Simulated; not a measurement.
**CH7BSi2: a spread of methods and bases**

How do the results and run time of CH7BSi2 respond when the settings are drawn wide?

Method: the settings change from run to run; program: unnamed code, Gaussian basis.

## 1. The molecule

The geometry comes from an earlier relaxation with PBE0-D4 in a triple-zeta def2 set; it is a stationary point, not always the lowest conformer.

SMILES `[SiH3][SiH]1BC1`, 11 atoms, charge 0, spin multiplicity 1.

Atoms are counted from 1 here; the program's logs count them from 0.

Bond lengths: Si1–Si2 2.321 Å, Si1–H5 1.488 Å, Si1–H6 1.487 Å, Si1–H7 1.488 Å, Si2–B3 1.916 Å, Si2–C4 2.036 Å, Si2–H8 1.491 Å, B3–C4 1.489 Å, B3–H9 1.187 Å, C4–H10 1.091 Å, C4–H11 1.089 Å. Angles: Si2–Si1–H5 108.0°, Si2–Si1–H6 110.4°, Si2–Si1–H7 111.7°, H5–Si1–H6 109.3°, H5–Si1–H7 109.0°, H6–Si1–H7 108.4°, Si1–Si2–B3 128.4°, Si1–Si2–C4 104.4°, Si1–Si2–H8 113.4°, B3–Si2–C4 44.1°, B3–Si2–H8 118.1°, C4–Si2–H8 122.4°, Si2–B3–C4 72.2°, Si2–B3–H9 138.7°, C4–B3–H9 133.4°, Si2–C4–B3 63.6°, Si2–C4–H10 90.4°, Si2–C4–H11 136.2° and more.

## 2. B2PLYP/aug-pcseg-2

in.yaml reads:

```yaml
crystal:
  periodic: [false, false, false]
  atoms:
    - {symbol: Si, position_ang: [-1.262408, 1.468477, -0.103091]}
    - {symbol: Si, position_ang: [0.292823, 0.040206, 0.861229]}
    - {symbol: B, position_ang: [1.837232, -0.757208, 0.055228]}
    - {symbol: C, position_ang: [0.631274, -1.375003, -0.563260]}
    - {symbol: H, position_ang: [-0.962121, 1.559896, -1.557301]}
    - {symbol: H, position_ang: [-1.169030, 2.822851, 0.503648]}
    - {symbol: H, position_ang: [-2.652423, 0.968313, 0.073577]}
    - {symbol: H, position_ang: [-0.021722, -0.309556, 2.276047]}
    - {symbol: H, position_ang: [2.895525, -1.183549, 0.383935]}
    - {symbol: H, position_ang: [-0.017409, -0.839833, -1.258926]}
    - {symbol: H, position_ang: [0.493761, -2.451594, -0.650487]}
basis:
  gaussian: {orbitals: aug-pcseg-2}
hamiltonian: {xc: {name: B2PLYP}}
output: {forces: true}
```

On the command line:

```
> dft run in.yaml --threads 2 --pin off --events-out ev --progress --plain --max-ram 4352MiB
```

Output, shortened:

```text
Functional definition: B2PLYP
  name "B2PLYP"
  cite "Grimme, J. Chem. Phys. 124, 034108 (2006) doi:10.1063/1.2148954"
  cite "Becke, Phys. Rev. A 38, 3098 (1988) doi:10.1103/PhysRevA.38.3098"
  cite "Lee, Yang & Parr, Phys. Rev. B 37, 785 (1988) doi:10.1103/PhysRevB.37.785"
[...]
2152 factors; integrals over basis functions are off by at most 7.5e-4 eV
[...]
mean field -17568.58648744 eV, -645.6336449978 hartree, gradient 5.0e-6 eV, S^2 0.000000; 0 other end points of the search recorded, 0 dependent functions left out
12 core orbitals not correlated: weight in the atoms' cores, before any rotation towards them, 1.000 or more for the frozen orbitals, at most 0.000 for the correlated occupied ones
reference -17568.58671231 eV, -645.6336532616 hartree; 11, 11 occupied and 330, 330 virtual orbitals, 2152 factors
second order -17.48178165 eV of doubles, -0.00000000 eV of singles
[...]
Total energy: -17573.30679336 eV, -645.8071130406 hartree
Atom 0 at    -1.262408     1.468477    -0.103091 Å, force    -0.153729     0.152644    -0.088091 eV/Å
Atom 1 at     0.292823     0.040206     0.861229 Å, force    -0.039798     0.056126     0.280688 eV/Å
Atom 2 at     1.837232    -0.757208     0.055228 Å, force     0.206666    -0.052016     0.040365 eV/Å
Atom 3 at     0.631274    -1.375003    -0.563260 Å, force    -0.093970    -0.181571    -0.219108 eV/Å
Atom 4 at    -0.962121     1.559896    -1.557301 Å, force    -0.036018    -0.006488     0.153825 eV/Å
Atom 5 at    -1.169030     2.822851     0.503648 Å, force    -0.011888    -0.138639    -0.063625 eV/Å
Atom 6 at    -2.652423     0.968313     0.073577 Å, force     0.144557     0.053478    -0.017307 eV/Å
Atom 7 at    -0.021722    -0.309556     2.276047 Å, force     0.028800     0.035609    -0.135268 eV/Å
Atom 8 at     2.895525    -1.183549     0.383935 Å, force    -0.165257     0.047223    -0.045391 eV/Å
Atom 9 at    -0.017409    -0.839833    -1.258926 Å, force     0.094004    -0.088916     0.090602 eV/Å
Atom 10 at     0.493761    -2.451594    -0.650487 Å, force     0.026632     0.122550     0.003309 eV/Å
Dipole moment:    -0.160831     0.008188    -0.035686 e Å
```

Wall time 53 s (2 threads of Arm Neoverse V2, shared host); peak memory 1.6 GiB.

Largest force 0.300 eV/Å, dipole 0.79 D.

## 3. HSE06/x2c-TZVPPall

This run has charge -1, multiplicity 2, the search for lower states set to full.

in.yaml, as its differences from that of step 2:

```diff
@@ -15,4 +15,6 @@
 basis:
-  gaussian: {orbitals: aug-pcseg-2}
-hamiltonian: {xc: {name: B2PLYP}}
-output: {forces: true}
+  gaussian: {orbitals: x2c-TZVPPall}
+total_charge: -1
+magnetization: {spin_polarized: true, initial_magnetization: 1}
+hamiltonian: {xc: {name: HSE06}}
+scf: {lower_state_search: full}
```

Launched as before.

Output, shortened:

```text
Functional definition: HSE06
  name "HSE06"
  cite "Heyd, Scuseria & Ernzerhof, J. Chem. Phys. 118, 8207 (2003) doi:10.1063/1.1564060"
  cite "Krukau, Vydrov, Izmaylov & Scuseria, J. Chem. Phys. 125, 224106 (2006) doi:10.1063/1.2404663"
  cite "Heyd & Scuseria, J. Chem. Phys. 120, 7274 (2004) doi:10.1063/1.1668634"
  cite "Ernzerhof & Perdew, J. Chem. Phys. 109, 3313 (1998) doi:10.1063/1.476928"
  cite "Perdew, Burke & Ernzerhof, Phys. Rev. Lett. 77, 3865 (1996) doi:10.1103/PhysRevLett.77.3865"
  parent pbe
[...]
  # The whole range is PBE's own exchange, as in plane waves. The composition of these papers is wPBEh.
[...]
1367 factors; their error is unknown
125 factors; integrals over basis functions are off by at most 6.1e-7 eV
[...]
mean field -17605.89142764 eV, -647.0045762641 hartree, gradient 4.0e-5 eV, S^2 0.759886; 7 other end points of the search recorded, 0 dependent functions left out
reference -17605.89147784 eV, -647.0045781087 hartree; 24, 23 occupied and 220, 221 virtual orbitals, 1367 factors
Total energy: -17605.89147784 eV, -647.0045781087 hartree
Relativity: scalar
```

Wall time 31 s (2 threads of Arm Neoverse V2, shared host); peak memory 1.2 GiB.

⟨S²⟩ 0.760.

## 4. r2SCAN50/aug-pcseg-2

Set apart from the defaults: D3(BJ) with three-body dispersion.

in.yaml, as its differences from that of step 3:

```diff
@@ -15,6 +15,3 @@
 basis:
-  gaussian: {orbitals: x2c-TZVPPall}
-total_charge: -1
-magnetization: {spin_polarized: true, initial_magnetization: 1}
-hamiltonian: {xc: {name: HSE06}}
-scf: {lower_state_search: full}
+  gaussian: {orbitals: aug-pcseg-2}
+hamiltonian: {xc: {name: r2SCAN50}, dispersion: d3bjatm}
```

The command is unchanged.

Output, shortened:

```text
Functional definition: r2SCAN50
  name "r2SCAN50"
  cite "Bursch, Neugebauer, Ehlert & Grimme, J. Chem. Phys. 156, 134105 (2022) doi:10.1063/5.0086040"
  cite "Furness, Kaplan, Ning, Perdew & Sun, J. Phys. Chem. Lett. 11, 8208 (2020) doi:10.1021/acs.jpclett.0c02405"
  cite "Furness, Kaplan, Ning, Perdew & Sun, J. Phys. Chem. Lett. 11, 9248 (2020) doi:10.1021/acs.jpclett.0c03077"
  parent r2scan
[...]
1624 factors; their error is unknown
[...]
mean field -17578.52264713 eV, -645.9987921314 hartree, gradient 2.4e-5 eV, S^2 0.000000; 0 other end points of the search recorded, 0 dependent functions left out
reference -17578.52266121 eV, -645.9987926489 hartree; 23, 23 occupied and 330, 330 virtual orbitals, 1624 factors
Total energy: -17578.61505966 eV, -646.0021882291 hartree
```

It took 14 s on 2 threads of Arm Neoverse V2, shared host; peak memory 0.9 GiB.

## 5. r2SCAN50/STO-3G

in.yaml, as its differences from that of step 4:

```diff
@@ -15,3 +15,3 @@
 basis:
-  gaussian: {orbitals: aug-pcseg-2}
-hamiltonian: {xc: {name: r2SCAN50}, dispersion: d3bjatm}
+  gaussian: {orbitals: STO-3G}
+hamiltonian: {xc: {name: r2SCAN50}}
```

Same command.

Output, shortened:

```text
Functional definition: r2SCAN50
  name "r2SCAN50"
  cite "Bursch, Neugebauer, Ehlert & Grimme, J. Chem. Phys. 156, 134105 (2022) doi:10.1063/5.0086040"
  cite "Furness, Kaplan, Ning, Perdew & Sun, J. Phys. Chem. Lett. 11, 8208 (2020) doi:10.1021/acs.jpclett.0c02405"
  cite "Furness, Kaplan, Ning, Perdew & Sun, J. Phys. Chem. Lett. 11, 9248 (2020) doi:10.1021/acs.jpclett.0c03077"
  parent r2scan
[...]
418 factors; integrals over basis functions are off by at most 6.8e-5 eV
[...]
mean field -17374.46875173 eV, -638.4999497883 hartree, gradient 6.8e-5 eV, S^2 0.000000; 0 other end points of the search recorded, 0 dependent functions left out
reference -17374.46875591 eV, -638.4999499417 hartree; 23, 23 occupied and 12, 12 virtual orbitals, 418 factors
Total energy: -17374.46875591 eV, -638.4999499417 hartree
```

Wall time 1.1 s (2 threads of Arm Neoverse V2, shared host).

## 6. RPBE/ANO-RCC-VTZP

This run has charge -1, multiplicity 2, a grid of angular degree 47, relativity set to none, the search for lower states set to light.

in.yaml, as its differences from that of step 5:

```diff
@@ -15,3 +15,7 @@
 basis:
-  gaussian: {orbitals: STO-3G}
-hamiltonian: {xc: {name: r2SCAN50}}
+  gaussian: {orbitals: ANO-RCC-VTZP, final_grid: {core_spheres: 20, valence_spheres: 16, degree: 47}}
+total_charge: -1
+magnetization: {spin_polarized: true, initial_magnetization: 1}
+hamiltonian: {xc: {name: RPBE}, pseudopotentials: {relativity: none}}
+scf: {lower_state_search: light}
+output: {forces: true}
```

The command is unchanged.

Output, shortened:

```text
Functional definition: RPBE
  name "RPBE"
  cite "Hammer, Hansen & Nørskov, Phys. Rev. B 59, 7413 (1999) doi:10.1103/PhysRevB.59.7413"
  cite "Perdew, Burke & Ernzerhof, Phys. Rev. Lett. 77, 3865 (1996) doi:10.1103/PhysRevLett.77.3865"
[...]
1574 factors; their error is unknown
[...]
mean field -17574.08525568 eV, -645.8357210035 hartree, gradient 6.4e-5 eV, S^2 0.757403; 6 other end points of the search recorded, 0 dependent functions left out
[...]
reference -17574.08533290 eV, -645.8357238411 hartree; 24, 23 occupied and 202, 203 virtual orbitals, 1574 factors
WARN: the results are in doubt because the basis set is contracted for relativity, which is off
Total energy: -17574.08533290 eV, -645.8357238411 hartree
Atom 0 at    -1.262408     1.468477    -0.103091 Å, force     0.477217    -0.369761     0.480997 eV/Å
Atom 1 at     0.292823     0.040206     0.861229 Å, force     0.144540    -0.200784     0.321686 eV/Å
Atom 2 at     1.837232    -0.757208     0.055228 Å, force     1.477758     0.984975    -0.493650 eV/Å
Atom 3 at     0.631274    -1.375003    -0.563260 Å, force    -0.904140    -0.109274    -0.146363 eV/Å
Atom 4 at    -0.962121     1.559896    -1.557301 Å, force    -0.061274     0.142003    -0.326389 eV/Å
Atom 5 at    -1.169030     2.822851     0.503648 Å, force    -0.219972     0.619813    -0.004598 eV/Å
Atom 6 at    -2.652423     0.968313     0.073577 Å, force    -0.447624     0.075968    -0.058912 eV/Å
Atom 7 at    -0.021722    -0.309556     2.276047 Å, force    -0.467269    -0.164413     0.343270 eV/Å
Atom 8 at     2.895525    -1.183549     0.383935 Å, force     0.303201    -0.144982     0.259278 eV/Å
Atom 9 at    -0.017409    -0.839833    -1.258926 Å, force     0.095746    -0.204002    -0.563318 eV/Å
Atom 10 at     0.493761    -2.451594    -0.650487 Å, force    -0.398183    -0.629543     0.187999 eV/Å
Dipole moment:    -0.503220     0.175318     0.005629 e Å
In doubt: the basis set is contracted for relativity, which is off
```

It took 31 s on 2 threads of Arm Neoverse V2, shared host; peak memory 0.74 GiB.

Largest force 1.843 eV/Å, ⟨S²⟩ 0.757. The log holds a warning on this run.

## 7. B3LYP/def2-mTZVP

in.yaml, as its differences from that of step 6:

```diff
@@ -15,7 +15,3 @@
 basis:
-  gaussian: {orbitals: ANO-RCC-VTZP, final_grid: {core_spheres: 20, valence_spheres: 16, degree: 47}}
-total_charge: -1
-magnetization: {spin_polarized: true, initial_magnetization: 1}
-hamiltonian: {xc: {name: RPBE}, pseudopotentials: {relativity: none}}
-scf: {lower_state_search: light}
-output: {forces: true}
+  gaussian: {orbitals: def2-mTZVP}
+hamiltonian: {xc: {name: B3LYP}}
```

Launched as before.

Output, shortened:

```text
Functional definition: B3LYP
  name "B3LYP"
  cite "Stephens, Devlin, Chabalowski & Frisch, J. Phys. Chem. 98, 11623 (1994) doi:10.1021/j100096a001"
  cite "Becke, Phys. Rev. A 38, 3098 (1988) doi:10.1103/PhysRevA.38.3098"
  cite "Lee, Yang & Parr, Phys. Rev. B 37, 785 (1988) doi:10.1103/PhysRevB.37.785"
  cite "Vosko, Wilk & Nusair, Can. J. Phys. 58, 1200 (1980) doi:10.1139/p80-159"
[...]
1112 factors; their error is unknown
[...]
mean field -17582.39421493 eV, -646.1410696239 hartree, gradient 3.2e-5 eV, S^2 0.000000; 0 other end points of the search recorded, 0 dependent functions left out
reference -17582.39451804 eV, -646.1410807627 hartree; 23, 23 occupied and 80, 80 virtual orbitals, 1112 factors
Total energy: -17582.39451804 eV, -646.1410807627 hartree
```

Wall time 1.5 s (2 threads of Arm Neoverse V2, shared host).

## 8. BLYP/def2-TZVP

Options: the search for lower states set to off.

in.yaml, as its differences from that of step 7:

```diff
@@ -15,3 +15,4 @@
 basis:
-  gaussian: {orbitals: def2-mTZVP}
-hamiltonian: {xc: {name: B3LYP}}
+  gaussian: {orbitals: def2-TZVP}
+hamiltonian: {xc: {name: BLYP}}
+scf: {lower_state_search: off}
```

Same command.

Output, shortened:

```text
Functional definition: BLYP
  name "BLYP"
  cite "Becke, Phys. Rev. A 38, 3098 (1988) doi:10.1103/PhysRevA.38.3098"
  cite "Lee, Yang & Parr, Phys. Rev. B 37, 785 (1988) doi:10.1103/PhysRevB.37.785"
[...]
1161 factors; their error is unknown
[...]
mean field -17580.25561249 eV, -646.0624774339 hartree, gradient 4.2e-6 eV, S^2 0.000000; 0 other end points of the search recorded, 0 dependent functions left out
reference -17580.25602098 eV, -646.0624924455 hartree; 23, 23 occupied and 155, 155 virtual orbitals, 1161 factors
Total energy: -17580.25602098 eV, -646.0624924455 hartree
Checks for a lower state left out: stability, starts, cluster_reference, orbital_swaps, neighbouring_geometries, increment
```

It took 1.4 s on 2 threads of Arm Neoverse V2, shared host.

## 9. B97/aug-cc-pVDZ

in.yaml, as its differences from that of step 8:

```diff
@@ -15,4 +15,4 @@
 basis:
-  gaussian: {orbitals: def2-TZVP}
-hamiltonian: {xc: {name: BLYP}}
-scf: {lower_state_search: off}
+  gaussian: {orbitals: aug-cc-pVDZ}
+hamiltonian: {xc: {name: B97}}
+output: {forces: true}
```

Launched as before.

Output, shortened:

```text
Functional definition: B97
  name "B97"
  cite "Becke, J. Chem. Phys. 107, 8554 (1997) doi:10.1063/1.475007"
[...]
      + integral(e_c_pw_opposite_spin*poly(b97_u_opposite, cos0, cos1, cos2))
1611 factors; integrals over basis functions are off by at most 7.6e-4 eV
[...]
mean field -17578.07002075 eV, -645.9821584188 hartree, gradient 2.1e-5 eV, S^2 0.000000; 0 other end points of the search recorded, 0 dependent functions left out
[...]
reference -17578.07008106 eV, -645.9821606351 hartree; 23, 23 occupied and 140, 140 virtual orbitals, 1611 factors
Total energy: -17578.07008106 eV, -645.9821606351 hartree
Atom 0 at    -1.262408     1.468477    -0.103091 Å, force    -0.066527     0.062475    -0.006671 eV/Å
Atom 1 at     0.292823     0.040206     0.861229 Å, force    -0.119309     0.311383     0.367548 eV/Å
Atom 2 at     1.837232    -0.757208     0.055228 Å, force     0.353060    -0.005735    -0.063978 eV/Å
Atom 3 at     0.631274    -1.375003    -0.563260 Å, force     0.024712    -0.175538    -0.204649 eV/Å
Atom 4 at    -0.962121     1.559896    -1.557301 Å, force     0.033282     0.022062    -0.180767 eV/Å
Atom 5 at    -1.169030     2.822851     0.503648 Å, force     0.011910     0.174633     0.074958 eV/Å
Atom 6 at    -2.652423     0.968313     0.073577 Å, force    -0.179135    -0.062137     0.023569 eV/Å
Atom 7 at    -0.021722    -0.309556     2.276047 Å, force    -0.040224    -0.047803     0.168443 eV/Å
Atom 8 at     2.895525    -1.183549     0.383935 Å, force     0.150420    -0.047012     0.041014 eV/Å
Atom 9 at    -0.017409    -0.839833    -1.258926 Å, force    -0.129289     0.066419    -0.205640 eV/Å
Atom 10 at     0.493761    -2.451594    -0.650487 Å, force    -0.038901    -0.298748    -0.013827 eV/Å
Dipole moment:    -0.160707     0.001454    -0.045220 e Å
```

Run time: 9.5 s. Hardware: 2 threads of Arm Neoverse V2, shared host; peak memory 0.5 GiB.

Largest force 0.496 eV/Å, dipole 0.80 D.

## 10. PBE0/6-31++G**

This run has atoms shaken by 0.03 Å, density fitting with cc-pVTZ-jkfit.

in.yaml reads:

```yaml
crystal:
  periodic: [false, false, false]
  atoms:
    - {symbol: Si, position_ang: [-1.338874, 1.485610, -0.058054]}
    - {symbol: Si, position_ang: [0.286769, 0.063952, 0.826993]}
    - {symbol: B, position_ang: [1.826954, -0.723270, 0.071138]}
    - {symbol: C, position_ang: [0.622917, -1.320879, -0.522099]}
    - {symbol: H, position_ang: [-0.946360, 1.538532, -1.528935]}
    - {symbol: H, position_ang: [-1.192762, 2.834904, 0.494564]}
    - {symbol: H, position_ang: [-2.679651, 0.922335, 0.075654]}
    - {symbol: H, position_ang: [-0.021579, -0.299788, 2.208702]}
    - {symbol: H, position_ang: [2.862701, -1.171848, 0.383817]}
    - {symbol: H, position_ang: [-0.005820, -0.819025, -1.263460]}
    - {symbol: H, position_ang: [0.491847, -2.460663, -0.614514]}
basis:
  gaussian: {orbitals: "6-31++G**", fitting: {mean_field: cc-pVTZ-jkfit}}
hamiltonian: {xc: {name: PBE0}}
```

Same command.

Output:

```text
Functional definition: PBE0
  name "PBE0"
  cite "Adamo & Barone, J. Chem. Phys. 110, 6158 (1999) doi:10.1063/1.478522"
  cite "Perdew, Burke & Ernzerhof, Phys. Rev. Lett. 77, 3865 (1996) doi:10.1103/PhysRevLett.77.3865"
  parent pbe
  parameter a = 0.25
  parameter kappa = 0.804
  parameter beta = 0.06672455060314922
  exchange = (1 - a)*pbe_x(kappa = kappa, mu = beta*pi^2/3) + a*exact_x
  correlation = pbe_c(beta = beta)
610 factors; integrals over basis functions are off by at most 2.1e-1 eV
mean field evaluation 1: about -17561.8530 eV, gradient 5.7e1 eV
mean field evaluation 2: about -17548.7538 eV, gradient 8.2e1 eV
mean field evaluation 4: about -17570.6164 eV, gradient 4.6e0 eV
mean field evaluation 8: about -17570.6978 eV, gradient 5.4e-2 eV
mean field -17570.69784205 eV, -645.7112358487 hartree, gradient 3.7e-5 eV, S^2 0.000000; 0 other end points of the search recorded, 0 dependent functions left out
reference -17570.69791784 eV, -645.7112386337 hartree; 23, 23 occupied and 103, 103 virtual orbitals, 610 factors
Total energy: -17570.69791784 eV, -645.7112386337 hartree
```

It took 1.7 s on 2 threads of Arm Neoverse V2, shared host.

## 11. All runs side by side

```
               level  charge  multiplicity  geometry  functions  energy (eV)   time
  B2PLYP/aug-pcseg-2       0             1   relaxed        353   -17573.307   53 s
  HSE06/x2c-TZVPPall      -1             2   relaxed        244   -17605.891   31 s
r2SCAN50/aug-pcseg-2       0             1   relaxed        353   -17578.615   14 s
     r2SCAN50/STO-3G       0             1   relaxed         35   -17374.469  1.1 s
   RPBE/ANO-RCC-VTZP      -1             2   relaxed        226   -17574.085   31 s
    B3LYP/def2-mTZVP       0             1   relaxed        103   -17582.395  1.5 s
      BLYP/def2-TZVP       0             1   relaxed        178   -17580.256  1.4 s
     B97/aug-cc-pVDZ       0             1   relaxed        163   -17578.070  9.5 s
      PBE0/6-31++G**       0             1    shaken        126   -17570.698  1.7 s
```

## 12. Outcome

| quantity | value |
| --- | --- |
| runs | 9 |
| quickest | r2SCAN50/STO-3G, 1.1 s |
| slowest | B2PLYP/aug-pcseg-2, 53 s |
| spread of total energies, same state and geometry | 207.9 eV |
| dipole, same state and geometry | 0.79 to 0.80 D |

What this shows: Run time spans a factor of 46, from r2SCAN50/STO-3G to B2PLYP/aug-pcseg-2. The jobs differ in tasks and options as well as level. The totals spread over 208 eV; they can't be compared across methods or bases. At the PBE0-D4/def2-TZVP geometry and in the same state, runs without warnings or point charges leave forces up to 0.50 eV/Å (B97/aug-cc-pVDZ).
